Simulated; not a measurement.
**Pb: response to strain**

Aim: deform Pb (zz strain of -1 %) and compute stress, forces and field gradients with LAPW, PAW and all-electron datasets made for the crystal.

Method: DFT PBE, scalar-relativistic.

### Step 1. The structure to begin with

The structure is cubic, space group Fd-3m (No. 227). The conventional cell has a = 6.878 Å, b = 6.878 Å, c = 6.878 Å, α = 90.00°, β = 90.00°, γ = 90.00°. Around Pb (site symmetry -43m) lie 4 Pb at 2.98 Å.

Coordinates:

```cif
data_structure
_symmetry_space_group_name_H-M 'P 1'
_symmetry_Int_Tables_number 1
_cell_length_a 4.8635
_cell_length_b 4.8635
_cell_length_c 4.8635
_cell_angle_alpha 60.000
_cell_angle_beta 60.000
_cell_angle_gamma 60.000
_cell_volume 81.34
loop_
_atom_site_label
_atom_site_type_symbol
_atom_site_fract_x
_atom_site_fract_y
_atom_site_fract_z
_atom_site_occupancy
Pb1 Pb 0.00000 0.00000 0.00000 1
Pb2 Pb 0.25000 0.25000 0.25000 1
```

Atoms are numbered in the order of the input: Pb1, Pb2.

### Step 2. After the deformation

Space group Fd-3m before, I4_1/amd after.

### Step 3. Full-potential LAPW

The input, input.yaml:

```yaml
crystal:
  lattice:
    - [0.0, 3.4390000555, 3.4046100549]
    - [3.4390000555, 0.0, 3.4046100549]
    - [3.4390000555, 3.4390000555, 0.0]
  atoms:
    - { symbol: Pb, position: [0.0, 0.0, 0.0] }
    - { symbol: Pb, position: [0.25, 0.25, 0.25] }
kpoints:
  mp_grid: { grid: [8, 8, 8] }
  band_path:
    path:
      - [0.0, 0.0, 0.0]
      - [0.0, 0.5, 0.5]
      - [0.25, 0.75, 0.5]
      - [0.0, 0.5, 0.0]
      - [0.0, 0.0, 0.0]
      - [0.5, 0.5, 0.0]
      - [0.3775380063, 0.6224619937, 0.0]
      - [-0.3775380063, 0.3775380063, 0.0]
      - [0.0, 0.0, 0.0]
    npoints: 5
scf:
  occupations: { method: fermi_dirac, width: 0.05 }
hamiltonian:
  xc: pbe
  pseudopotentials: { kind: all_electron, lapw: { basis_error: 0.00025 } }
output:
  forces: true
  stress: true
  eigenvalues: true
```

Started as:

```
$ dft run input.yaml --threads 1 --pin off --max-ram 3072MiB --backend cpu --events-out ev --progress --plain --runs-dir out
```

Output, shortened:

```text
LAPW: plane waves up to 8.399 Å⁻¹, error target 2.5e-4 eV per atom; small_component_spin mean_spin; Pb in spheres of 1.484 Å, 36 of its electrons in bands, Dirac shells []
[...]
Pseudopotentials: kind: all_electron
Pseudopotential: Pb, LAPW, valence charge 36, Koelling and Harmon's equation, gaussian nucleus
Functional definition: PBE
[...]
Crystal: 2 atoms, lattice volume = 80.531 Å³
Basis set: ecut = 268.7751448446634 eV, 845 PW (Γ), exchange–correlation at level 2
Bands: 44, of which v1, the nominal top of the filled ones, is band 36 counted from 1 (35 counted from 0)
Symmetry: 16 space group operations
Space group: I41/amd (ITA 141), of the structure as read, at distance tolerance 4.3e-5 Å
k-points: 59 of 512
[...]
SCF iter   1: F=—  HF=-1136132.640927 eV  |F-HF|=—  |Δ(HF+E_count)|=         —  Δρ=1.12e-2  dr2=1.48e-1  ethr=2.05e-4  ⟨swp⟩=2.9  Hψ=15941  notcnv=0
[...]
the basis was enlarged: its passes take 204.0 KiB over the memory plan, 1 of 1 planned eigensolver slots
[...]
SCF iter   7: F=-1136132.622800 eV  HF=-1136132.622800 eV  |F-HF|=1.16e-9  |Δ(HF+E_count)|=   1.40e-6  Δρ=2.50e-6  dr2=4.67e-9  ethr=4.65e-10  ⟨swp⟩=3.0  Hψ=7519  notcnv=0
[...]
NSCF: frozen V_eff on 41 k-points
SCF converged after 7 iterations
Free energy (F): -1136132.622800 eV
[...]
E sigma→0 (E₀):  -1136132.620810 eV
Entropy (-TS):   -0.003979 eV (-1.990 meV/atom)
Fermi energy:    10.792065 eV
[...]
--- Forces (eV/Å), atoms counted from 1 ---
  atom   1  Pb     0.00000000     0.00000000     0.00000000
  atom   2  Pb     0.00000000     0.00000000     0.00000000
[...]
--- Stress (GPa, compression-positive) ---
        2.714874       0.000000       0.000000
        0.000000       2.714874       0.000000
        0.000000       0.000000       2.789829
  P = ⅓ Tr σ = 2.7399 GPa (27.399 kbar)
--- Band table (eV; the first three rows and the last of 59) ---
[...]
```

It took 22 s on 1 thread of Intel Xeon 6975P-C (Granite Rapids), shared host; peak memory 0.52 GiB.

In short: pressure 2.74 GPa; no gap.

### Step 4. Frozen-core PAW

The input, input.yaml:

```yaml
crystal:
  lattice:
    - [0.0, 3.4390000555, 3.4046100549]
    - [3.4390000555, 0.0, 3.4046100549]
    - [3.4390000555, 3.4390000555, 0.0]
  atoms:
    - { symbol: Pb, position: [0.0, 0.0, 0.0] }
    - { symbol: Pb, position: [0.25, 0.25, 0.25] }
kpoints:
  mp_grid: { grid: [8, 8, 8] }
scf:
  occupations: { method: fermi_dirac, width: 0.05 }
hamiltonian:
  xc: pbe
  pseudopotentials: { kind: paw }
output:
  forces: true
  stress: true
  eigenvalues: true
  efg: { contact_densities: true }
  write_density: true
  write_potential: true
  elf: true
  volumetric_format: npy
```

Started as:

```
$ dft run input.yaml --threads 1 --pin off --max-ram 3072MiB --backend cpu --events-out ev --progress --plain --runs-dir out
```

Output, shortened:

```text
Pb: output.efg is read without spin–orbit coupling, which moves field gradients at and beside such atoms by some per cent and up to a factor of two; PAW files take it under magnetization.noncollinear and magnetization.spin_orbit
[...]
Pseudopotentials: kind: paw
Pseudopotential: Pb, paw, valence charge 14, recommended cutoff 420 eV (normal)
[... 1 set-up line as earlier in the session ...]
[...]
Crystal: 2 atoms, lattice volume = 80.531 Å³
Basis set: ecut = 420 eV, 1559 PW (Γ), exchange–correlation on 72×72×72 points (8 copies of the dense FFT grid, shifted against one another)
Bands: 18, of which v1, the nominal top of the filled ones, is band 14 counted from 1 (13 counted from 0)
[... 2 set-up lines as earlier in the session ...]
k-points: 59 of 512
[...]
  atom   1  Pb    -0.00000000     0.00000000     0.00000000
  atom   2  Pb     0.00000000     0.00000000     0.00000000
[...]
--- Stress (GPa, compression-positive) ---
        2.705898       0.000000       0.000000
        0.000000       2.705898       0.000000
        0.000000       0.000000       2.781107
  P = ⅓ Tr σ = 2.7310 GPa (27.310 kbar)
--- PAW observables at the nuclei: V_zz in 10²¹ V/m², potentials from the cell's mean, atoms counted from 1 ---
  atom   1  Pb V_zz =    +0.844963   η = 0.0000   by run symmetry: allowed
            electrostatic potential = -17477.211214 V   contact ρ = 16532230.156045 e/Å³
  atom   2  Pb V_zz =    +0.844963   η = 0.0000   by run symmetry: allowed
            electrostatic potential = -17477.211214 V   contact ρ = 16532230.156045 e/Å³
--- Band table (eV; the first three rows and the last of 59) ---
  k-point 0: bands = ["-10.0365", "-10.0304", "-10.0304", "-9.9560", "-9.9529", "-9.5153", "-9.5153", "-9.5073", "-9.4887", "-9.4839", "-3.9964", "3.3472", "7.5766", "7.5766", "7.6405", "9.5830", "9.6264", "9.6264"]
[...]
```

Run time: 4 s. Hardware: 1 thread of Intel Xeon 6975P-C (Granite Rapids), shared host; peak memory 0.47 GiB.

Read from it: pressure 2.73 GPa; no gap; Vzz Pb1 0.84 (η = 0.00) (10²¹ V/m²).

The fields are shown in the conventional cell of this run's space group, carried over from its grid by interpolation.

Density in a lattice plane of the grid's cell (edges 4.86 and 6.81 Å, at 0.000 of the third edge), which holds Pb.

Ten even steps from '0' (0.01 e/Å³) to '9' (10.42 e/Å³):
```
652100000000000125
211000000000000011
000000011211000000
000000125652100000
000000137973100000
000000125652100000
000000011211000000
000000000000000000
000000000000000000
000000000000000000
000000000000000000
000000000000000000
000000000000000000
000000000000000000
000000000000000000
000000000000000000
000000000000000000
211000000000000011
652100000000000125
973100000000000137
```
Columns run along the first of these edges and rows up along the second, over one cell in 18 and 20 even steps from the bottom left corner. Atoms in the plane (fractional): Pb at (0.00, 0.00), Pb at (0.50, 0.75).

ELF in the same plane.

Values, 12 rows by 8 columns:
```
0.17 0.36 0.40 0.37 0.36 0.37 0.40 0.36
0.36 0.37 0.40 0.36 0.17 0.36 0.40 0.37
0.27 0.31 0.37 0.21 0.00 0.21 0.37 0.31
0.08 0.18 0.38 0.40 0.17 0.40 0.38 0.18
0.02 0.07 0.28 0.37 0.36 0.37 0.28 0.07
0.01 0.02 0.09 0.22 0.27 0.22 0.09 0.02
0.02 0.02 0.03 0.05 0.08 0.05 0.03 0.02
0.08 0.05 0.03 0.02 0.02 0.02 0.03 0.05
0.27 0.22 0.09 0.02 0.01 0.02 0.09 0.22
0.36 0.37 0.28 0.07 0.02 0.07 0.28 0.37
0.17 0.40 0.38 0.18 0.08 0.18 0.38 0.40
0.00 0.21 0.37 0.31 0.27 0.31 0.37 0.21
```
Columns run along the first of these edges and rows up along the second, over one cell in 8 and 12 even steps from the bottom left corner. Atoms in the plane (fractional): Pb at (0.00, 0.00), Pb at (0.50, 0.75).

Both are smooth fields of the valence electrons: close to the nuclei they are not physical.

### Step 5. Datasets made for this crystal

input.yaml: that of step 4 with these lines changed.

```diff
@@ -14,3 +14,3 @@
   xc: pbe
-  pseudopotentials: { kind: paw }
+  pseudopotentials: { kind: all_electron, datasets: crystal }
 output:
@@ -20,5 +20 @@
   efg: { contact_densities: true }
-  write_density: true
-  write_potential: true
-  elf: true
-  volumetric_format: npy
```

Started as:

```
$ dft run input.yaml --threads 1 --pin off --max-ram 3072MiB --backend cpu --events-out ev --progress --plain --runs-dir out
```

Output, shortened:

```text
[...]
band count auto-derived: 19 (N_el = 28.0; filled up to band 14; 18 by the electrons, moments and atoms)
Pb: output.efg is read without spin–orbit coupling, which moves field gradients at and beside such atoms by some per cent and up to a factor of two; PAW files take it under magnetization.noncollinear and magnetization.spin_orbit
[...]
[... 1 set-up line as earlier in the session ...]
Pseudopotential: Pb, paw, valence charge 14, recommended cutoff 240 eV (normal), Koelling and Harmon's equation, gaussian nucleus
[... 1 set-up line as earlier in the session ...]
[...]
Crystal: 2 atoms, lattice volume = 80.531 Å³
Basis set: ecut = 240 eV, 661 PW (Γ), exchange–correlation on 50×50×50 points (8 copies of the dense FFT grid, shifted against one another)
Bands: 19, of which v1, the nominal top of the filled ones, is band 14 counted from 1 (13 counted from 0)
[... 1 set-up line as earlier in the session ...]
[...]
  atom   1  Pb     0.00000000     0.00000000     0.00000000
  atom   2  Pb    -0.00000000     0.00000000     0.00000000
[...]
--- Stress (GPa, compression-positive) ---
        2.715072       0.000000       0.000000
        0.000000       2.715072       0.000000
        0.000000       0.000000       2.789922
  P = ⅓ Tr σ = 2.7400 GPa (27.400 kbar)
--- PAW observables at the nuclei: V_zz in 10²¹ V/m², potentials from the cell's mean, atoms counted from 1 ---
  atom   1  Pb V_zz =    +0.856638   η = 0.0000   by run symmetry: allowed
            electrostatic potential = -17477.173669 V   contact ρ = 16521069.523244 e/Å³
  atom   2  Pb V_zz =    +0.856638   η = 0.0000   by run symmetry: allowed
            electrostatic potential = -17477.173669 V   contact ρ = 16521069.523244 e/Å³
--- Band table (eV; the first three rows and the last of 59) ---
  k-point 0: bands = ["-6.4917", "-6.4855", "-6.4855", "-6.4111", "-6.4078", "-5.9705", "-5.9705", "-5.9627", "-5.9438", "-5.9392", "-0.4512", "6.8914", "11.1223", "11.1223", "11.1862", "13.1288", "13.1720"]
[...]
```

It took 4.9 s on 1 thread of Intel Xeon 6975P-C (Granite Rapids), shared host; peak memory 0.44 GiB.

Result: pressure 2.74 GPa; no gap; Vzz Pb1 0.86 (η = 0.00) (10²¹ V/m²).

### Step 6. Stress and forces compared

Stress (GPa, compression positive):

| method | xx | yy | zz | yz | xz | xy |
| --- | --- | --- | --- | --- | --- | --- |
| LAPW | 2.71 | 2.71 | 2.79 | 0.00 | 0.00 | 0.00 |
| PAW | 2.71 | 2.71 | 2.78 | 0.00 | 0.00 | 0.00 |
| crystal datasets | 2.72 | 2.72 | 2.79 | 0.00 | 0.00 | 0.00 |

```
          method  pressure (GPa)  Vzz Pb1 (10²¹ V/m²)  SCF cycles, all passes
            LAPW            2.74                    –                       7
             PAW            2.73                 0.84                       7
crystal datasets            2.74                 0.86                       9
```

### Step 7. What came out

| quantity | value |
| --- | --- |
| pressure | LAPW 2.74, PAW 2.73, crystal datasets 2.74 GPa |
| largest shear or deviatoric stress (LAPW) | 0.05 GPa |

In words: The largest part of the stress beyond the pressure is 0.05 GPa in size, in the zz component; the atoms are carried along and not relaxed. No run of the undeformed cell stands beside it, so the pressure holds what the given cell had before the change. PAW: stress within 0.01 GPa of LAPW. Crystal datasets: stress within 0.01 GPa of LAPW. Spin-orbit coupling is left out, though the cell holds Pb; in elements this heavy it can shift bands and gaps by tenths of an eV.
